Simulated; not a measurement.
# C₂H₁₀Ga₂O₂: one molecule under many settings

Aim: run C₂H₁₀Ga₂O₂ under a spread of inputs, and see what each costs and gives.

Program: an electronic-structure code, Gaussian basis. Level of theory: the settings change from run to run. These are calculated values, not measurements.

1 further run of the same task is left out (it didn't finish).

**1. The relaxed structure**

An earlier PBE0-D4 in a triple-zeta def2 set relaxation fixed the geometry.

SMILES `[CH3][Ga@H-]1[OH+][Ga@@H-]([CH3])[OH+]1`, 16 atoms, charge 0, spin multiplicity 1.

Atoms are counted from 1 here; the program's logs count them from 0.

Bond lengths: C1–Ga2 1.956 Å, C1–H7 1.092 Å, C1–H8 1.092 Å, C1–H9 1.092 Å, Ga2–O3 1.973 Å, Ga2–O6 1.972 Å, Ga2–H10 1.572 Å, O3–Ga4 1.972 Å, O3–H11 0.959 Å, Ga4–C5 1.956 Å, Ga4–O6 1.973 Å, Ga4–H12 1.572 Å, C5–H13 1.092 Å, C5–H14 1.092 Å, C5–H15 1.092 Å, O6–H16 0.959 Å. Angles: Ga2–C1–H7 111.0°, Ga2–C1–H8 111.1°, Ga2–C1–H9 110.1°, H7–C1–H8 108.0°, H7–C1–H9 108.3°, H8–C1–H9 108.3°, C1–Ga2–O3 108.3°, C1–Ga2–O6 108.3°, C1–Ga2–H10 130.4°, O3–Ga2–O6 83.2°, O3–Ga2–H10 108.3°, O6–Ga2–H10 108.3°, Ga2–O3–Ga4 96.7°, Ga2–O3–H11 113.8°, Ga4–O3–H11 113.8°, O3–Ga4–C5 108.3°, O3–Ga4–O6 83.2°, O3–Ga4–H12 108.3° and more.

**2. BHLYP/def2-TZVP**

Contents of in.yaml:

```yaml
crystal:
  periodic: [false, false, false]
  atoms:
    - {symbol: C, position_ang: [-0.139872, -2.441822, 0.230990]}
    - {symbol: Ga, position_ang: [1.185120, -1.109494, -0.312742]}
    - {symbol: O, position_ang: [0.301242, 0.194288, -1.500054]}
    - {symbol: Ga, position_ang: [0.132818, 1.639333, -0.168087]}
    - {symbol: C, position_ang: [-1.722707, 1.693024, 0.448750]}
    - {symbol: O, position_ang: [1.130494, 0.381299, 0.977719]}
    - {symbol: H, position_ang: [-0.353117, -3.137570, -0.583233]}
    - {symbol: H, position_ang: [0.214320, -3.021390, 1.086049]}
    - {symbol: H, position_ang: [-1.072635, -1.949939, 0.513804]}
    - {symbol: H, position_ang: [2.670043, -1.288804, -0.796247]}
    - {symbol: H, position_ang: [0.823032, 0.434436, -2.268582]}
    - {symbol: H, position_ang: [1.102701, 2.805538, -0.580668]}
    - {symbol: H, position_ang: [-2.083030, 0.680967, 0.643396]}
    - {symbol: H, position_ang: [-2.372317, 2.149219, -0.301168]}
    - {symbol: H, position_ang: [-1.813095, 2.271651, 1.370438]}
    - {symbol: H, position_ang: [1.997015, 0.699284, 1.239623]}
basis:
  gaussian: {orbitals: def2-TZVP}
hamiltonian: {xc: {name: BHLYP}}
output: {forces: true}
```

Launch:

```
> dft run in.yaml --threads 2 --pin off --events-out ev --progress --plain --max-ram 22528MiB --backend cuda --devices 0, --max-vram 18GiB
```

The program printed (excerpt; [...] marks lines left out):

```text
Functional definition: BHLYP
  name "BHLYP"
  cite "Becke, J. Chem. Phys. 98, 1372 (1993) doi:10.1063/1.464304"
  cite "Becke, Phys. Rev. A 38, 3098 (1988) doi:10.1103/PhysRevA.38.3098"
  cite "Lee, Yang & Parr, Phys. Rev. B 37, 785 (1988) doi:10.1103/PhysRevB.37.785"
[...]
2142 factors; their error is unknown
[...]
mean field -111088.36589980 eV, -4082.4221484189 hartree, gradient 6.0e-5 eV, S^2 0.000000; 0 other end points of the search recorded, 0 dependent functions left out
[...]
reference -111088.36613231 eV, -4082.4221569635 hartree; 50, 50 occupied and 230, 230 virtual orbitals, 2142 factors
Total energy: -111088.36613231 eV, -4082.4221569635 hartree
Atom 0 at    -0.139872    -2.441822     0.230990 Å, force    -0.183826    -0.230860     0.078796 eV/Å
Atom 1 at     1.185120    -1.109494    -0.312742 Å, force     0.018775     0.080302    -0.012239 eV/Å
Atom 2 at     0.301242     0.194288    -1.500054 Å, force     0.398241     0.163173    -0.204792 eV/Å
Atom 3 at     0.132818     1.639333    -0.168087 Å, force     0.067108    -0.045784    -0.018806 eV/Å
Atom 4 at    -1.722707     1.693024     0.448750 Å, force    -0.287929     0.041175     0.093194 eV/Å
Atom 5 at     1.130494     0.381299     0.977719 Å, force     0.433426     0.171186    -0.098862 eV/Å
Atom 6 at    -0.353117    -3.137570    -0.583233 Å, force     0.040103     0.160155     0.212392 eV/Å
Atom 7 at     0.214320    -3.021390     1.086049 Å, force    -0.103944     0.131012    -0.210848 eV/Å
Atom 8 at    -1.072635    -1.949939     0.513804 Å, force     0.232923    -0.140280    -0.069465 eV/Å
Atom 9 at     2.670043    -1.288804    -0.796247 Å, force    -0.077116     0.005085     0.025424 eV/Å
Atom 10 at     0.823032     0.434436    -2.268582 Å, force    -0.290168    -0.127938     0.321262 eV/Å
Atom 11 at     1.102701     2.805538    -0.580668 Å, force    -0.053177    -0.057470     0.022181 eV/Å
Atom 12 at    -2.083030     0.680967     0.643396 Å, force     0.078451     0.265545    -0.045642 eV/Å
Atom 13 at    -2.372317     2.149219    -0.301168 Å, force     0.143637    -0.113657     0.197030 eV/Å
Atom 14 at    -1.813095     2.271651     1.370438 Å, force     0.001991    -0.144687    -0.226860 eV/Å
Atom 15 at     1.997015     0.699284     1.239623 Å, force    -0.418497    -0.156957    -0.062766 eV/Å
Dipole moment:     0.254005     0.102117    -0.092666 e Å
```

Wall time 4.2 s (1 × H100 (card shared with other runs) with 2 threads of AMD EPYC 7R13, shared host).

Largest force 0.477 eV/Å, dipole 1.39 D.

**3. B3LYP5/def2-TZVPD**

Edit in.yaml of step 2 so:

```diff
@@ -20,4 +20,4 @@
 basis:
-  gaussian: {orbitals: def2-TZVP}
-hamiltonian: {xc: {name: BHLYP}}
+  gaussian: {orbitals: def2-TZVPD}
+hamiltonian: {xc: {name: B3LYP5}}
 output: {forces: true}
```

Same command.

The program printed (excerpt; [...] marks lines left out):

```text
Functional definition: B3LYP5
  name "B3LYP5"
  cite "Stephens, Devlin, Chabalowski & Frisch, J. Phys. Chem. 98, 11623 (1994) doi:10.1021/j100096a001"
  cite "Becke, Phys. Rev. A 38, 3098 (1988) doi:10.1103/PhysRevA.38.3098"
  cite "Lee, Yang & Parr, Phys. Rev. B 37, 785 (1988) doi:10.1103/PhysRevB.37.785"
  cite "Vosko, Wilk & Nusair, Can. J. Phys. 58, 1200 (1980) doi:10.1139/p80-159"
[...]
2064 factors; their error is unknown
[...]
mean field -111085.79255985 eV, -4082.3275799199 hartree, gradient 1.5e-5 eV, S^2 0.000000; 0 other end points of the search recorded, 0 dependent functions left out
[...]
reference -111085.79292719 eV, -4082.3275934195 hartree; 50, 50 occupied and 302, 302 virtual orbitals, 2064 factors
Total energy: -111085.79292719 eV, -4082.3275934195 hartree
Atom 0 at    -0.139872    -2.441822     0.230990 Å, force    -0.154211    -0.163541     0.063942 eV/Å
[...]
Atom 6 at    -0.353117    -3.137570    -0.583233 Å, force    -0.000547     0.001437     0.012422 eV/Å
Atom 7 at     0.214320    -3.021390     1.086049 Å, force    -0.008060     0.000301    -0.009477 eV/Å
Atom 8 at    -1.072635    -1.949939     0.513804 Å, force     0.009782    -0.027242    -0.001482 eV/Å
Atom 9 at     2.670043    -1.288804    -0.796247 Å, force     0.029385    -0.006627    -0.009331 eV/Å
Atom 10 at     0.823032     0.434436    -2.268582 Å, force     0.054713     0.029792    -0.167631 eV/Å
Atom 11 at     1.102701     2.805538    -0.580668 Å, force     0.017142     0.025328    -0.007608 eV/Å
Atom 12 at    -2.083030     0.680967     0.643396 Å, force    -0.010815     0.026836     0.001692 eV/Å
Atom 13 at    -2.372317     2.149219    -0.301168 Å, force     0.000992    -0.002842     0.012093 eV/Å
Atom 14 at    -1.813095     2.271651     1.370438 Å, force    -0.006225    -0.004437    -0.009846 eV/Å
Atom 15 at     1.997015     0.699284     1.239623 Å, force     0.142886     0.049652     0.095420 eV/Å
Dipole moment:     0.214928     0.086407    -0.078414 e Å
```

Wall time 6 s (1 × H100 (card shared with other runs) with 2 threads of AMD EPYC 7R13, shared host).

Largest force 0.343 eV/Å, dipole 1.17 D.

**4. PBE0/def2-TZVP**

This run has D3(BJ) with three-body dispersion.

Edit in.yaml of step 3 so:

```diff
@@ -20,4 +20,3 @@
 basis:
-  gaussian: {orbitals: def2-TZVPD}
-hamiltonian: {xc: {name: B3LYP5}}
-output: {forces: true}
+  gaussian: {orbitals: def2-TZVP}
+hamiltonian: {xc: {name: PBE0}, dispersion: d3bjatm}
```

Launched as before.

The program printed:

```text
Functional definition: PBE0
  name "PBE0"
  cite "Adamo & Barone, J. Chem. Phys. 110, 6158 (1999) doi:10.1063/1.478522"
  cite "Perdew, Burke & Ernzerhof, Phys. Rev. Lett. 77, 3865 (1996) doi:10.1103/PhysRevLett.77.3865"
  parent pbe
  parameter a = 0.25
  parameter kappa = 0.804
  parameter beta = 0.06672455060314922
  exchange = (1 - a)*pbe_x(kappa = kappa, mu = beta*pi^2/3) + a*exact_x
  correlation = pbe_c(beta = beta)
1928 factors; their error is unknown
mean field evaluation 1: about -111052.8407 eV, gradient 1.0e2 eV
mean field evaluation 2: about -111030.2687 eV, gradient 1.5e2 eV
mean field evaluation 4: about -111071.7560 eV, gradient 8.0e0 eV
mean field evaluation 8: about -111071.8948 eV, gradient 1.1e-1 eV
mean field evaluation 16: about -111072.2653 eV, gradient 1.8e-4 eV
mean field -111072.26531829 eV, -4081.8304629617 hartree, gradient 4.5e-5 eV, S^2 0.000000; 0 other end points of the search recorded, 0 dependent functions left out
reference -111072.26535882 eV, -4081.8304644511 hartree; 50, 50 occupied and 230, 230 virtual orbitals, 1928 factors
Total energy: -111072.57468036 eV, -4081.8418318080 hartree
```

Run time: 4.2 s. Hardware: 1 × H100 (card shared with other runs) with 2 threads of AMD EPYC 7R13, shared host.

**5. BHLYP/def2-SVP**

Set apart from the defaults: relativity set to none.

Edit in.yaml of step 4 so:

```diff
@@ -20,3 +20,4 @@
 basis:
-  gaussian: {orbitals: def2-TZVP}
-hamiltonian: {xc: {name: PBE0}, dispersion: d3bjatm}
+  gaussian: {orbitals: def2-SVP}
+hamiltonian: {xc: {name: BHLYP}, pseudopotentials: {relativity: none}}
+output: {forces: true}
```

Launch:

```
> dft run in.yaml --threads 2 --pin off --events-out ev --progress --plain --max-ram 22528MiB --backend cpu
```

The program printed (excerpt; [...] marks lines left out):

```text
Functional definition: BHLYP
  name "BHLYP"
  cite "Becke, J. Chem. Phys. 98, 1372 (1993) doi:10.1063/1.464304"
  cite "Becke, Phys. Rev. A 38, 3098 (1988) doi:10.1103/PhysRevA.38.3098"
  cite "Lee, Yang & Parr, Phys. Rev. B 37, 785 (1988) doi:10.1103/PhysRevB.37.785"
[...]
1716 factors; integrals over basis functions are off by at most 1.2e-3 eV
[...]
mean field -111067.41376844 eV, -4081.6521717932 hartree, gradient 4.3e-5 eV, S^2 0.000000; 0 other end points of the search recorded, 0 dependent functions left out
[...]
reference -111067.41397948 eV, -4081.6521795486 hartree; 50, 50 occupied and 120, 120 virtual orbitals, 1716 factors
Total energy: -111067.41397948 eV, -4081.6521795486 hartree
Atom 0 at    -0.139872    -2.441822     0.230990 Å, force     0.053129    -0.023060    -0.016129 eV/Å
[...]
Atom 6 at    -0.353117    -3.137570    -0.583233 Å, force    -0.020059    -0.047285    -0.030715 eV/Å
Atom 7 at     0.214320    -3.021390     1.086049 Å, force     0.004546    -0.041934     0.042364 eV/Å
Atom 8 at    -1.072635    -1.949939     0.513804 Å, force    -0.035131     0.024259     0.010158 eV/Å
Atom 9 at     2.670043    -1.288804    -0.796247 Å, force    -0.063084     0.016371     0.019887 eV/Å
Atom 10 at     0.823032     0.434436    -2.268582 Å, force    -0.180244    -0.074406     0.103319 eV/Å
Atom 11 at     1.102701     2.805538    -0.580668 Å, force    -0.035401    -0.055969     0.016125 eV/Å
Atom 12 at    -2.083030     0.680967     0.643396 Å, force    -0.009752    -0.042314     0.006399 eV/Å
Atom 13 at    -2.372317     2.149219    -0.301168 Å, force    -0.047552     0.024651    -0.026777 eV/Å
Atom 14 at    -1.813095     2.271651     1.370438 Å, force    -0.022929     0.030035     0.046316 eV/Å
Atom 15 at     1.997015     0.699284     1.239623 Å, force    -0.202508    -0.079463     0.036229 eV/Å
Dipole moment:     0.254458     0.102299    -0.092835 e Å
```

Wall time 14 s (2 threads of AMD EPYC 7R13, shared host).

Largest force 0.391 eV/Å, dipole 1.39 D.

**6. HSE06/STO-3G**

Edit in.yaml of step 5 so:

```diff
@@ -20,4 +20,3 @@
 basis:
-  gaussian: {orbitals: def2-SVP}
-hamiltonian: {xc: {name: BHLYP}, pseudopotentials: {relativity: none}}
-output: {forces: true}
+  gaussian: {orbitals: STO-3G}
+hamiltonian: {xc: {name: HSE06}}
```

Launched as before.

The program printed (excerpt; [...] marks lines left out):

```text
Functional definition: HSE06
  name "HSE06"
  cite "Heyd, Scuseria & Ernzerhof, J. Chem. Phys. 118, 8207 (2003) doi:10.1063/1.1564060"
  cite "Krukau, Vydrov, Izmaylov & Scuseria, J. Chem. Phys. 125, 224106 (2006) doi:10.1063/1.2404663"
  cite "Heyd & Scuseria, J. Chem. Phys. 120, 7274 (2004) doi:10.1063/1.1668634"
  cite "Ernzerhof & Perdew, J. Chem. Phys. 109, 3313 (1998) doi:10.1063/1.476928"
  cite "Perdew, Burke & Ernzerhof, Phys. Rev. Lett. 77, 3865 (1996) doi:10.1103/PhysRevLett.77.3865"
  parent pbe
[...]
  # The whole range is PBE's own exchange, as in plane waves. The composition of these papers is wPBEh.
[...]
803 factors; integrals over basis functions are off by at most 1.0e-4 eV
111 factors; integrals over basis functions are off by at most 1.9e-7 eV
[...]
mean field -109757.97376984 eV, -4033.5311394150 hartree, gradient 3.0e-5 eV, S^2 0.000000; 0 other end points of the search recorded, 0 dependent functions left out
reference -109757.97380116 eV, -4033.5311405658 hartree; 50, 50 occupied and 16, 16 virtual orbitals, 803 factors
Total energy: -109757.97380116 eV, -4033.5311405658 hartree
```

Wall time 5.5 s (2 threads of AMD EPYC 7R13, shared host).

(Continued in part 2 of 2.)
